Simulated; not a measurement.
# BiSbSe: one candidate of a structure search, part 3 of 3

Aim: relax a trial structure of BiSbSe and see where it ends.

DFT PBE, scalar-relativistic, plane waves, PAW.

## 6. Relaxation repeated from the relaxed cell

input.yaml reads:

```yaml
crystal:
  lattice:
    - [3.7072712687, 3.33e-07, 0.0]
    - [-1.8536359227, 3.2105909309, 0.0]
    - [0.0, 0.0, 32.6643497499]
  atoms:
    - { symbol: Sb, position: [0.6666666667, 0.3333333333, 0.2030317344] }
    - { symbol: Bi, position: [0.0, 0.0, 0.2847507205] }
    - { symbol: Se, position: [0.6666666667, 0.3333333333, 0.3415693114] }
  periodic: [true, true, false]
basis:
  ecutwfc: 420
kpoints:
  mp_grid: { grid: [12, 12, 1] }
hamiltonian:
  xc: pbe
scf:
  occupations: { method: gaussian, width: 0.1 }
output:
  forces: true
  stress: true
  eigenvalues: true
  write_density: true
  write_potential: true
  elf: true
  volumetric_format: npy
relax:
  adjacent_minimum: "off"
  f_tol: 0.01
  max_steps: 80
  cell: { stress_2d_tol: 0.02 }
```

Started as:

```console
$ dft run input.yaml --threads 1 --pin off --max-ram 2048MiB --backend cpu --events-out ev --progress --plain --runs-dir out
```

The program printed, shortened:

```text
Warning: RAYON_NUM_THREADS=1 ignored (pool sized by the plan → 1); use --threads N
[...]
Pseudopotentials: kind: paw
Pseudopotential: Sb, paw, valence charge 15, recommended cutoff 420 eV (normal), Sb.paw
Pseudopotential: Bi, paw, valence charge 15, recommended cutoff 420 eV (normal), Bi.paw
Pseudopotential: Se, paw, valence charge 16, recommended cutoff 420 eV (normal), Se.paw
Functional definition: PBE
[...]
Crystal: 3 atoms, lattice volume = 388.788 Å³
[...]
  F+E_penalty+E_count = -24349.50113200 eV   max|allowed force component| = 2.811e-4 eV/Å   (the final SCF, on the basis selected at the relaxed cell)
  cell:  # Å, volume = 388.7885 Å³
    - [3.707271268691706, 3.3297895031152036e-7, 0.0]
    - [-1.8536359227140826, 3.2105909309177076, 0.0]
    - [0.0, 0.0, 32.6643497499]
  atoms:
    - { symbol: Sb, position: [0.6666666666666667, 0.33333333333333337, 0.2030317344] }
    - { symbol: Bi, position: [-3.700743415524894e-17, 0.0, 0.2847507205] }
    - { symbol: Se, position: [0.6666666666666667, 0.33333333333333337, 0.3415693114] }
```

It took 38 s on 1 thread of Intel Xeon 6975P-C (Granite Rapids), shared host; peak memory 0.68 GiB.

Relaxation path:

```csv
step,energy from step 1 (eV/cell),largest force component (eV/Å),area (Å²)
1,0.0000,0.0003,11.903
2,0.0000,0.0003,11.903
```

Step 1 is the start. The plane-wave basis is chosen anew at step 2, where the geometry repeats and the energy can jump.

```csv
,before,after
a (Å),3.707,3.707
b (Å),3.707,3.707
γ (°),120.0,120.0
area (Å²/atom),3.97,3.97
thickness between outermost nuclei (Å),4.53,4.53
shortest distance (Å),2.833,2.833
layer group,p3m1 (No. 69),p3m1 (No. 69)
```

Density in a lattice plane of the grid's cell (edges 3.71 and 32.66 Å, at 0.333 of the third edge), which holds Sb and Se.

Ten even steps from ' ' (0.00 e/Å³) to '@' (20.65 e/Å³):
```
            
            
            
            
            
            
            
            
            
            
            
            
      ..@@..
            
            
      ..@@..
            
            
            
            
```
Columns run along the first of these edges and rows up along the second, over one cell in 6 and 20 even steps from the bottom left corner. Atoms in the plane (fractional): Sb at (0.67, 0.20), Se at (0.67, 0.34).

ELF in the same plane.

Ten even steps from '0' (0.00) to '9' (0.77):
```
000000
000000
000000
000000
000000
000000
000000
000000
000000
000000
000000
001454
818949
444454
333575
535202
303898
000000
000000
000000
```
Columns run along the first of these edges and rows up along the second, over one cell in 6 and 20 even steps from the bottom left corner. Atoms in the plane (fractional): Sb at (0.67, 0.20), Se at (0.67, 0.34).

Both are smooth fields of the valence electrons: close to the nuclei they are not physical.

The highest ELF values outside the cores: 0.85 beside Se, off the lines to its neighbours, 0.8 Å from Se; 0.79 beside Sb, off the lines to its neighbours, 1.5 Å from Sb.

## 7. What came out

This closing draws on all 3 parts. Changes of volume or cell count from the first structure of part 1.

| quantity | value |
| --- | --- |
| symmetry at the end (tolerance 0.05 Å) | layer group p3m1 (No. 69) |
| relaxed cell | a = 3.707 Å, b = 3.707 Å, γ = 120.0° |
| area | 3.97 Å²/atom |
| thickness between outermost nuclei | 4.53 Å |
| energy over the elements | +0.21 eV/atom |
| gap on the mesh | none (metal) |

What this shows: The layer group p3m1 (No. 69) is kept, and the area per atom grows by 23.0 % from the first guess. The formation energy is positive, so the separate elements lie lower. No finished test with a distortion of lower symmetry is shown, so the end may be a saddle point. Spin-orbit coupling is left out for Bi, Sb.
